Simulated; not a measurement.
**C₁₀H₉N: a spread of methods and bases**

How do the results and run time of C₁₀H₉N respond when the settings are drawn wide?

Program: an electronic-structure code, Gaussian basis. Level of theory: the settings change from run to run. These are calculated values, not measurements.

### 1 The molecule

The geometry comes from an earlier relaxation with PBE0-D4 in a triple-zeta def2 set; it is a stationary point, not always the lowest conformer.

SMILES `Cc1cccc2cccnc12`, 20 atoms, charge 0, spin multiplicity 1.

Atoms are counted from 1 here; the program's logs count them from 0.

Bond lengths: C1–C2 1.493 Å, C1–H12 1.092 Å, C1–H13 1.092 Å, C1–H14 1.091 Å, C2–C3 1.372 Å, C2–C11 1.423 Å, C3–C4 1.408 Å, C3–H15 1.085 Å, C4–C5 1.365 Å, C4–H16 1.084 Å, C5–C6 1.411 Å, C5–H17 1.085 Å, C6–C7 1.408 Å, C6–C11 1.421 Å, C7–C8 1.365 Å, C7–H18 1.085 Å, C8–C9 1.408 Å, C8–H19 1.083 Å and more. Angles: C2–C1–H12 110.9°, C2–C1–H13 110.9°, C2–C1–H14 110.8°, H12–C1–H13 106.1°, H12–C1–H14 109.0°, H13–C1–H14 109.0°, C1–C2–C3 122.0°, C1–C2–C11 119.7°, C3–C2–C11 118.4°, C2–C3–C4 122.0°, C2–C3–H15 119.0°, C4–C3–H15 119.0°, C3–C4–C5 120.4°, C3–C4–H16 119.4°, C5–C4–H16 120.2°, C4–C5–C6 119.8°, C4–C5–H17 121.1°, C6–C5–H17 119.2° and more.

### 2 CCSD(T)/def2-TZVPP

Options: atoms shaken by 0.03 Å, 1 DIIS vectors, high accuracy.

The input, in.yaml:

```yaml
crystal:
  periodic: [false, false, false]
  atoms:
    - {symbol: C, position_ang: [1.488997, -2.047999, -0.843515]}
    - {symbol: C, position_ang: [0.275194, -1.274620, -0.551099]}
    - {symbol: C, position_ang: [-0.988701, -1.814784, -0.683852]}
    - {symbol: C, position_ang: [-2.107485, -1.084536, -0.292834]}
    - {symbol: C, position_ang: [-1.982291, 0.177408, 0.168031]}
    - {symbol: C, position_ang: [-0.794872, 0.806688, 0.314560]}
    - {symbol: C, position_ang: [-0.626573, 2.116286, 0.841691]}
    - {symbol: C, position_ang: [0.609556, 2.598535, 0.980272]}
    - {symbol: C, position_ang: [1.756122, 1.825593, 0.607181]}
    - {symbol: N, position_ang: [1.607301, 0.547659, 0.189604]}
    - {symbol: C, position_ang: [0.334512, 0.017136, -0.012216]}
    - {symbol: H, position_ang: [2.188459, -2.162554, -0.016044]}
    - {symbol: H, position_ang: [2.078537, -1.521378, -1.620582]}
    - {symbol: H, position_ang: [1.264499, -3.032218, -1.194929]}
    - {symbol: H, position_ang: [-1.069169, -2.825818, -1.035914]}
    - {symbol: H, position_ang: [-3.127300, -1.544477, -0.453432]}
    - {symbol: H, position_ang: [-2.911876, 0.748265, 0.414514]}
    - {symbol: H, position_ang: [-1.521993, 2.653194, 1.163192]}
    - {symbol: H, position_ang: [0.751364, 3.578450, 1.403611]}
    - {symbol: H, position_ang: [2.766823, 2.204179, 0.731214]}
basis:
  gaussian: {orbitals: def2-TZVPP}
hamiltonian: {xc: {name: HF}}
correlation: {method: ccsd_t, diis_vectors: 1}
accuracy: high
```

Launch:

```bash
$ dft run in.yaml --threads 4 --pin off --events-out ev --progress --plain --max-ram 46080MiB --backend cuda --devices 0, --max-vram 37GiB
```

Output:

```text
Functional definition: HF
  name "HF"
  cite "Fock, Z. Phys. 61, 126 (1930) doi:10.1007/BF01340294"
  parent pbe
  exchange = exact_x
  correlation = 0
8444 factors; integrals over basis functions are off by at most 2.1e-7 eV
mean field evaluation 1: about -11925.1412 eV, gradient 4.9e1 eV
mean field evaluation 2: about -11925.7726 eV, gradient 4.8e1 eV
mean field evaluation 4: about -11932.4920 eV, gradient 7.7e0 eV
mean field evaluation 8: about -11932.6605 eV, gradient 4.5e-1 eV
mean field evaluation 16: about -11932.6623 eV, gradient 7.9e-7 eV
mean field -11932.66227386 eV, -438.5172503152 hartree, gradient 3.1e-8 eV, S^2 0.000000; 0 other end points of the search recorded, 0 dependent functions left out; unrestricted orbitals would lower it
mean field evaluation 32: about -11933.0247 eV, gradient 5.8e-2 eV
11 core orbitals not correlated: weight in the atoms' cores, before any rotation towards them, 1.000 or more for the frozen orbitals, at most 0.000 for the correlated occupied ones
reference -11932.66227386 eV, -438.5172503152 hartree; 27, 27 occupied and 429, 429 virtual orbitals, 8444 factors
second order -48.38308057 eV of doubles, -0.00000000 eV of singles
cycle   1  -47.46106659 eV  change    9.2e-1 eV  update   1.7e-1
cycle   2  -48.81036546 eV  change    -1.3e0 eV  update   5.8e-2
cycle   3  -48.94006081 eV  change   -1.3e-1 eV  update   2.2e-2
cycle   4  -49.05917677 eV  change   -1.2e-1 eV  update   1.0e-2
cycle   5  -49.06432806 eV  change   -5.2e-3 eV  update   6.1e-3
cycle   6  -49.08145801 eV  change   -1.7e-2 eV  update   3.0e-3
cycle   7  -49.08500679 eV  change   -3.5e-3 eV  update   2.0e-3
cycle   8  -49.08980112 eV  change   -4.8e-3 eV  update   1.1e-3
cycle   9  -49.09065583 eV  change   -8.5e-4 eV  update   7.7e-4
cycle  10  -49.09159214 eV  change   -9.4e-4 eV  update   3.9e-4
cycle  11  -49.09182995 eV  change   -2.4e-4 eV  update   3.1e-4
cycle  12  -49.09225997 eV  change   -4.3e-4 eV  update   1.8e-4
cycle  13  -49.09241667 eV  change   -1.6e-4 eV  update   1.3e-4
cycle  14  -49.09244549 eV  change   -2.9e-5 eV  update   6.3e-5
cycle  15  -49.09246476 eV  change   -1.9e-5 eV  update   5.1e-5
cycle  16  -49.09249554 eV  change   -3.1e-5 eV  update   3.1e-5
cycle  17  -49.09251025 eV  change   -1.5e-5 eV  update   1.7e-5
cycle  18  -49.09250320 eV  change    7.1e-6 eV  update   7.7e-6
cycle  19  -49.09250225 eV  change    9.5e-7 eV  update   3.6e-6
cycle  20  -49.09250052 eV  change    1.7e-6 eV  update   2.2e-6
cycle  21  -49.09249887 eV  change    1.7e-6 eV  update   1.3e-6
cycle  22  -49.09249923 eV  change   -3.6e-7 eV  update   8.0e-7
cycle  23  -49.09249907 eV  change    1.6e-7 eV  update   4.3e-7
cycle  24  -49.09249903 eV  change    4.1e-8 eV  update   3.2e-7
cycle  25  -49.09249896 eV  change    7.1e-8 eV  update   2.1e-7
cycle  26  -49.09248087 eV  change    1.8e-5 eV  update   4.4e-7
cycle  27  -49.09248185 eV  change   -9.8e-7 eV  update   1.5e-7
cycle  28  -49.09248134 eV  change    5.1e-7 eV  update   8.8e-8
cycle  29  -49.09248117 eV  change    1.7e-7 eV  update   5.7e-8
cycle  30  -49.09248107 eV  change    9.2e-8 eV  update   4.3e-8
cycle  31  -49.09248109 eV  change   -1.5e-8 eV  update   2.7e-8
cycle  32  -49.09248108 eV  change    7.6e-9 eV  update   2.2e-8
cycle  33  -49.09248108 eV  change    3.2e-9 eV  update   1.5e-8
cycle  34  -49.09248108 eV  change    2.9e-9 eV  update   1.2e-8
cycle  35  -49.09248108 eV  change  -1.1e-10 eV  update   7.7e-9
cycle  36  -49.09248108 eV  change   4.5e-11 eV  update   5.9e-9
perturbative correction -2.71237102 eV, -0.0996777966 hartree
Total energy: -11984.46712595 eV, -440.4210435152 hartree
```

Wall time 6.2 min (1 × H100 (card shared with other runs) with 4 threads of AMD EPYC 7R13, shared host); peak host memory 7.5 GiB.

T1 0.011.

### 3 B3LYP/pcseg-2

This run has multiplicity 3, density fitting with def2-universal-jkfit, D3(BJ) dispersion.

The input, in.yaml:

```yaml
crystal:
  periodic: [false, false, false]
  atoms:
    - {symbol: C, position_ang: [1.510791, -2.031613, -0.864012]}
    - {symbol: C, position_ang: [0.276493, -1.271845, -0.507831]}
    - {symbol: C, position_ang: [-0.976075, -1.810977, -0.655499]}
    - {symbol: C, position_ang: [-2.140585, -1.094547, -0.319732]}
    - {symbol: C, position_ang: [-2.052955, 0.176778, 0.169936]}
    - {symbol: C, position_ang: [-0.787584, 0.776250, 0.340489]}
    - {symbol: C, position_ang: [-0.625106, 2.082740, 0.840187]}
    - {symbol: C, position_ang: [0.631664, 2.598446, 0.978499]}
    - {symbol: C, position_ang: [1.729488, 1.796792, 0.612817]}
    - {symbol: N, position_ang: [1.624633, 0.580383, 0.145376]}
    - {symbol: C, position_ang: [0.386505, 0.051962, 0.001153]}
    - {symbol: H, position_ang: [2.169799, -2.133364, 0.001100]}
    - {symbol: H, position_ang: [2.088614, -1.502750, -1.625277]}
    - {symbol: H, position_ang: [1.259095, -3.025275, -1.236787]}
    - {symbol: H, position_ang: [-1.072258, -2.820020, -1.042885]}
    - {symbol: H, position_ang: [-3.109515, -1.561879, -0.453471]}
    - {symbol: H, position_ang: [-2.943549, 0.738096, 0.432040]}
    - {symbol: H, position_ang: [-1.502984, 2.661831, 1.108411]}
    - {symbol: H, position_ang: [0.794853, 3.599279, 1.359491]}
    - {symbol: H, position_ang: [2.738678, 2.189722, 0.715963]}
basis:
  gaussian: {orbitals: pcseg-2, fitting: {mean_field: def2-universal-jkfit}}
magnetization: {spin_polarized: true, initial_magnetization: 2}
hamiltonian: {xc: {name: B3LYP}, dispersion: d3bj}
```

Launched as before.

Output:

```text
Functional definition: B3LYP
  name "B3LYP"
  cite "Stephens, Devlin, Chabalowski & Frisch, J. Phys. Chem. 98, 11623 (1994) doi:10.1021/j100096a001"
  cite "Becke, Phys. Rev. A 38, 3098 (1988) doi:10.1103/PhysRevA.38.3098"
  cite "Lee, Yang & Parr, Phys. Rev. B 37, 785 (1988) doi:10.1103/PhysRevB.37.785"
  cite "Vosko, Wilk & Nusair, Can. J. Phys. 58, 1200 (1980) doi:10.1139/p80-159"
  parameter a0 = 0.2
  parameter ax = 0.72
  parameter ac = 0.81
  exchange = (1 - a0 - ax)*slater_x + ax*b88_x + a0*exact_x
  correlation = (1 - ac)*vwn_rpa_c + ac*lyp_c
989 factors; integrals over basis functions are off by at most 1.0e0 eV
mean field evaluation 1: about -11990.0889 eV, gradient 6.1e1 eV
mean field evaluation 2: about -11972.4725 eV, gradient 7.8e1 eV
mean field evaluation 4: about -12007.2681 eV, gradient 1.3e1 eV
mean field evaluation 8: about -12008.2360 eV, gradient 4.1e-1 eV
mean field evaluation 16: about -12008.2367 eV, gradient 1.6e-2 eV
mean field evaluation 32: about -12008.2368 eV, gradient 2.5e-5 eV
mean field -12008.23675136 eV, -441.2945611373 hartree, gradient 2.5e-5 eV, S^2 2.017422; 6 other end points of the search recorded, 0 dependent functions left out
reference -12008.23713130 eV, -441.2945750997 hartree; 39, 37 occupied and 417, 419 virtual orbitals, 989 factors
Total energy: -12009.33952497 eV, -441.3350873198 hartree
```

Wall time 12 s (1 × H100 (card shared with other runs) with 4 threads of AMD EPYC 7R13, shared host).

⟨S²⟩ 2.017.

### 4 RPBE/x2c-TZVPPall

Options: atoms shaken by 0.08 Å, relativity set to none.

The input, in.yaml:

```yaml
crystal:
  periodic: [false, false, false]
  atoms:
    - {symbol: C, position_ang: [1.341175, -1.907966, -0.905638]}
    - {symbol: C, position_ang: [0.299083, -1.185487, -0.562342]}
    - {symbol: C, position_ang: [-0.988865, -1.884521, -0.690880]}
    - {symbol: C, position_ang: [-2.220346, -1.030643, -0.325204]}
    - {symbol: C, position_ang: [-1.981533, 0.143082, 0.120237]}
    - {symbol: C, position_ang: [-0.833348, 0.860664, 0.399291]}
    - {symbol: C, position_ang: [-0.649747, 2.176965, 0.864688]}
    - {symbol: C, position_ang: [0.735395, 2.626262, 1.074744]}
    - {symbol: C, position_ang: [1.715524, 1.736049, 0.690372]}
    - {symbol: N, position_ang: [1.588730, 0.611521, 0.189734]}
    - {symbol: C, position_ang: [0.292320, 0.049958, 0.010422]}
    - {symbol: H, position_ang: [2.120346, -2.204181, 0.075736]}
    - {symbol: H, position_ang: [2.049536, -1.555436, -1.558798]}
    - {symbol: H, position_ang: [1.247900, -2.913949, -1.273284]}
    - {symbol: H, position_ang: [-1.006728, -2.785295, -1.170709]}
    - {symbol: H, position_ang: [-3.060707, -1.527663, -0.404321]}
    - {symbol: H, position_ang: [-2.941338, 0.801701, 0.378281]}
    - {symbol: H, position_ang: [-1.477796, 2.682055, 0.985892]}
    - {symbol: H, position_ang: [0.847318, 3.516179, 1.259280]}
    - {symbol: H, position_ang: [2.766431, 2.197973, 0.811342]}
basis:
  gaussian: {orbitals: x2c-TZVPPall}
hamiltonian: {xc: {name: RPBE}, pseudopotentials: {relativity: none}}
```

Launched as before.

Output:

```text
Functional definition: RPBE
  name "RPBE"
  cite "Hammer, Hansen & Nørskov, Phys. Rev. B 59, 7413 (1999) doi:10.1103/PhysRevB.59.7413"
  cite "Perdew, Burke & Ernzerhof, Phys. Rev. Lett. 77, 3865 (1996) doi:10.1103/PhysRevLett.77.3865"
  parameter kappa = 0.804
  parameter beta = 0.06672455060314922
  exchange = rpbe_x(kappa = kappa, mu = beta*pi^2/3)
  correlation = pbe_c(beta = beta)
2486 factors; their error is unknown
mean field evaluation 1: about -11983.4949 eV, gradient 9.8e1 eV
mean field evaluation 2: about -11948.0597 eV, gradient 1.5e2 eV
mean field evaluation 4: about -12005.4023 eV, gradient 2.7e1 eV
mean field evaluation 8: about -12007.2524 eV, gradient 5.7e-1 eV
mean field evaluation 16: about -12007.1969 eV, gradient 1.2e-2 eV
mean field -12007.19691373 eV, -441.2563478091 hartree, gradient 7.1e-5 eV, S^2 0.000000; 0 other end points of the search recorded, 0 dependent functions left out
reference -12007.19697039 eV, -441.2563498914 hartree; 38, 38 occupied and 429, 429 virtual orbitals, 2486 factors
WARN: the results are in doubt because the basis set is contracted for relativity, which is off
Total energy: -12007.19697039 eV, -441.2563498914 hartree
In doubt: the basis set is contracted for relativity, which is off
```

It took 3.6 s on 1 × H100 (card shared with other runs) with 4 threads of AMD EPYC 7R13, shared host.

### 5 BLYP/aug-cc-pVTZ

Set apart from the defaults: D3(BJ) with three-body dispersion.

The input, in.yaml:

```yaml
crystal:
  periodic: [false, false, false]
  atoms:
    - {symbol: C, position_ang: [1.510791, -2.031613, -0.864012]}
    - {symbol: C, position_ang: [0.276493, -1.271845, -0.507831]}
    - {symbol: C, position_ang: [-0.976075, -1.810977, -0.655499]}
    - {symbol: C, position_ang: [-2.140585, -1.094547, -0.319732]}
    - {symbol: C, position_ang: [-2.052955, 0.176778, 0.169936]}
    - {symbol: C, position_ang: [-0.787584, 0.776250, 0.340489]}
    - {symbol: C, position_ang: [-0.625106, 2.082740, 0.840187]}
    - {symbol: C, position_ang: [0.631664, 2.598446, 0.978499]}
    - {symbol: C, position_ang: [1.729488, 1.796792, 0.612817]}
    - {symbol: N, position_ang: [1.624633, 0.580383, 0.145376]}
    - {symbol: C, position_ang: [0.386505, 0.051962, 0.001153]}
    - {symbol: H, position_ang: [2.169799, -2.133364, 0.001100]}
    - {symbol: H, position_ang: [2.088614, -1.502750, -1.625277]}
    - {symbol: H, position_ang: [1.259095, -3.025275, -1.236787]}
    - {symbol: H, position_ang: [-1.072258, -2.820020, -1.042885]}
    - {symbol: H, position_ang: [-3.109515, -1.561879, -0.453471]}
    - {symbol: H, position_ang: [-2.943549, 0.738096, 0.432040]}
    - {symbol: H, position_ang: [-1.502984, 2.661831, 1.108411]}
    - {symbol: H, position_ang: [0.794853, 3.599279, 1.359491]}
    - {symbol: H, position_ang: [2.738678, 2.189722, 0.715963]}
basis:
  gaussian: {orbitals: aug-cc-pVTZ}
hamiltonian: {xc: {name: BLYP}, dispersion: d3bjatm}
output: {forces: true}
```

The command is unchanged.

Output:

```text
Functional definition: BLYP
  name "BLYP"
  cite "Becke, Phys. Rev. A 38, 3098 (1988) doi:10.1103/PhysRevA.38.3098"
  cite "Lee, Yang & Parr, Phys. Rev. B 37, 785 (1988) doi:10.1103/PhysRevB.37.785"
  parameter beta = 0.0042
  parameter a = 0.04918
  parameter b = 0.132
  parameter c = 0.2533
  parameter d = 0.349
  exchange = b88_x(beta = beta)
  correlation = lyp_c(a = a, b = b, c = c, d = d)
2751 factors; their error is unknown
mean field evaluation 1: about -11977.1114 eV, gradient 1.1e2 eV
mean field evaluation 2: about -11824.2531 eV, gradient 2.3e2 eV
mean field evaluation 4: about -12002.8957 eV, gradient 3.6e1 eV
mean field evaluation 8: about -12006.0894 eV, gradient 6.8e-1 eV
mean field evaluation 16: about -12006.0021 eV, gradient 1.2e-2 eV
mean field -12006.00206431 eV, -441.2124379030 hartree, gradient 1.7e-5 eV, S^2 0.000000; 0 other end points of the search recorded, 0 dependent functions left out
the calculation of the forces begins
reference -12006.00262081 eV, -441.2124583538 hartree; 38, 38 occupied and 675, 675 virtual orbitals, 2751 factors
Total energy: -12007.35167333 eV, -441.2620351197 hartree
Atom 0 at     1.510791    -2.031613    -0.864012 Å, force     0.193885    -0.172131    -0.076531 eV/Å
Atom 1 at     0.276493    -1.271845    -0.507831 Å, force     0.190652    -0.017089    -0.015676 eV/Å
Atom 2 at    -0.976075    -1.810977    -0.655499 Å, force    -0.217929    -0.414784    -0.150956 eV/Å
Atom 3 at    -2.140585    -1.094547    -0.319732 Å, force    -0.351243    -0.332454    -0.111481 eV/Å
Atom 4 at    -2.052955     0.176778     0.169936 Å, force    -0.296941     0.318026     0.138512 eV/Å
Atom 5 at    -0.787584     0.776250     0.340489 Å, force    -0.260268     0.159120     0.074843 eV/Å
Atom 6 at    -0.625106     2.082740     0.840187 Å, force    -0.436391     0.182751     0.091523 eV/Å
Atom 7 at     0.631664     2.598446     0.978499 Å, force     0.182485     0.416375     0.153348 eV/Å
Atom 8 at     1.729488     1.796792     0.612817 Å, force     0.469598     0.602528     0.212170 eV/Å
Atom 9 at     1.624633     0.580383     0.145376 Å, force     0.574803    -0.486671    -0.217498 eV/Å
Atom 10 at     0.386505     0.051962     0.001153 Å, force    -0.047051    -0.306059    -0.117211 eV/Å
Atom 11 at     2.169799    -2.133364     0.001100 Å, force     0.108924    -0.025612     0.099285 eV/Å
Atom 12 at     2.088614    -1.502750    -1.625277 Å, force     0.099064     0.051570    -0.099510 eV/Å
Atom 13 at     1.259095    -3.025275    -1.236787 Å, force    -0.010697    -0.138812    -0.053349 eV/Å
Atom 14 at    -1.072258    -2.820020    -1.042885 Å, force    -0.024983    -0.120432    -0.045374 eV/Å
Atom 15 at    -3.109515    -1.561879    -0.453471 Å, force    -0.118703    -0.064129    -0.019202 eV/Å
Atom 16 at    -2.943549     0.738096     0.432040 Å, force    -0.110298     0.071247     0.032957 eV/Å
Atom 17 at    -1.502984     2.661831     1.108411 Å, force    -0.108341     0.068996     0.032559 eV/Å
Atom 18 at     0.794853     3.599279     1.359491 Å, force     0.027535     0.130683     0.049077 eV/Å
Atom 19 at     2.738678     2.189722     0.715963 Å, force     0.135900     0.076879     0.022513 eV/Å
Dipole moment:    -0.272580     0.139177     0.067540 e Å
```

Run time: 6 s. Hardware: 1 × H100 (card shared with other runs) with 4 threads of AMD EPYC 7R13, shared host.

Largest force 0.793 eV/Å, dipole 1.51 D.

### 6 CAM-B3LYP/ANO-RCC-VTZP

Options: atoms shaken by 0.03 Å.

The input, in.yaml:

```yaml
crystal:
  periodic: [false, false, false]
  atoms:
    - {symbol: C, position_ang: [1.526846, -2.010867, -0.929272]}
    - {symbol: C, position_ang: [0.304567, -1.235927, -0.515805]}
    - {symbol: C, position_ang: [-0.973287, -1.787616, -0.664924]}
    - {symbol: C, position_ang: [-2.184274, -1.035494, -0.292240]}
    - {symbol: C, position_ang: [-2.040204, 0.158000, 0.183927]}
    - {symbol: C, position_ang: [-0.768424, 0.773709, 0.318857]}
    - {symbol: C, position_ang: [-0.639593, 2.069681, 0.852788]}
    - {symbol: C, position_ang: [0.670222, 2.578275, 0.955335]}
    - {symbol: C, position_ang: [1.693523, 1.836028, 0.618030]}
    - {symbol: N, position_ang: [1.587793, 0.515599, 0.174949]}
    - {symbol: C, position_ang: [0.374064, 0.032974, 0.038794]}
    - {symbol: H, position_ang: [2.167747, -2.134543, 0.010875]}
    - {symbol: H, position_ang: [2.116052, -1.508247, -1.623967]}
    - {symbol: H, position_ang: [1.237503, -3.008878, -1.244137]}
    - {symbol: H, position_ang: [-1.039982, -2.818430, -0.999111]}
    - {symbol: H, position_ang: [-3.078212, -1.549682, -0.447755]}
    - {symbol: H, position_ang: [-2.926093, 0.699980, 0.407512]}
    - {symbol: H, position_ang: [-1.482465, 2.681920, 1.125051]}
    - {symbol: H, position_ang: [0.817265, 3.595165, 1.350513]}
    - {symbol: H, position_ang: [2.730429, 2.176871, 0.752610]}
basis:
  gaussian: {orbitals: ANO-RCC-VTZP}
hamiltonian: {xc: {name: CAM-B3LYP}}
```

Same command.

Output:

```text
Functional definition: CAM-B3LYP
  name "CAM-B3LYP"
  cite "Yanai, Tew & Handy, Chem. Phys. Lett. 393, 51 (2004) doi:10.1016/j.cplett.2004.06.011"
  cite "Iikura, Tsuneda, Yanai & Hirao, J. Chem. Phys. 115, 3540 (2001) doi:10.1063/1.1383587"
  cite "Becke, Phys. Rev. A 38, 3098 (1988) doi:10.1103/PhysRevA.38.3098"
  cite "Lee, Yang & Parr, Phys. Rev. B 37, 785 (1988) doi:10.1103/PhysRevB.37.785"
  cite "Vosko, Wilk & Nusair, Can. J. Phys. 58, 1200 (1980) doi:10.1139/p80-159"
  parameter alpha = 0.19
  parameter beta = 0.46
  parameter omega = 0.33/bohr
  parameter ac = 0.81
  # Exact exchange under (alpha + beta erf(omega r))/r, Becke's under what is left of 1/r.
  exchange = (1 - alpha - beta)*b88_x + beta*b88_x_sr(omega) + alpha*exact_x + beta*exact_x_lr(omega)
  correlation = (1 - ac)*vwn5_c + ac*lyp_c
2826 factors; their error is unknown
866 factors; integrals over basis functions are off by at most 1.2e-5 eV
mean field evaluation 1: about -11998.9707 eV, gradient 6.6e1 eV
mean field evaluation 2: about -12002.2784 eV, gradient 5.4e1 eV
mean field evaluation 4: about -12008.9709 eV, gradient 5.3e0 eV
mean field evaluation 8: about -12009.0293 eV, gradient 8.5e-2 eV
mean field evaluation 16: about -12008.9578 eV, gradient 7.4e-4 eV
mean field -12008.95777509 eV, -441.3210582708 hartree, gradient 3.0e-5 eV, S^2 0.000000; 0 other end points of the search recorded, 0 dependent functions left out
reference -12008.95796497 eV, -441.3210652484 hartree; 38, 38 occupied and 418, 418 virtual orbitals, 2826 factors
Total energy: -12008.95796497 eV, -441.3210652484 hartree
Relativity: scalar
```

Run time: 9 s. Hardware: 1 × H100 (card shared with other runs) with 4 threads of AMD EPYC 7R13, shared host; peak host memory 1.4 GiB.

[end of part 1 of 2]
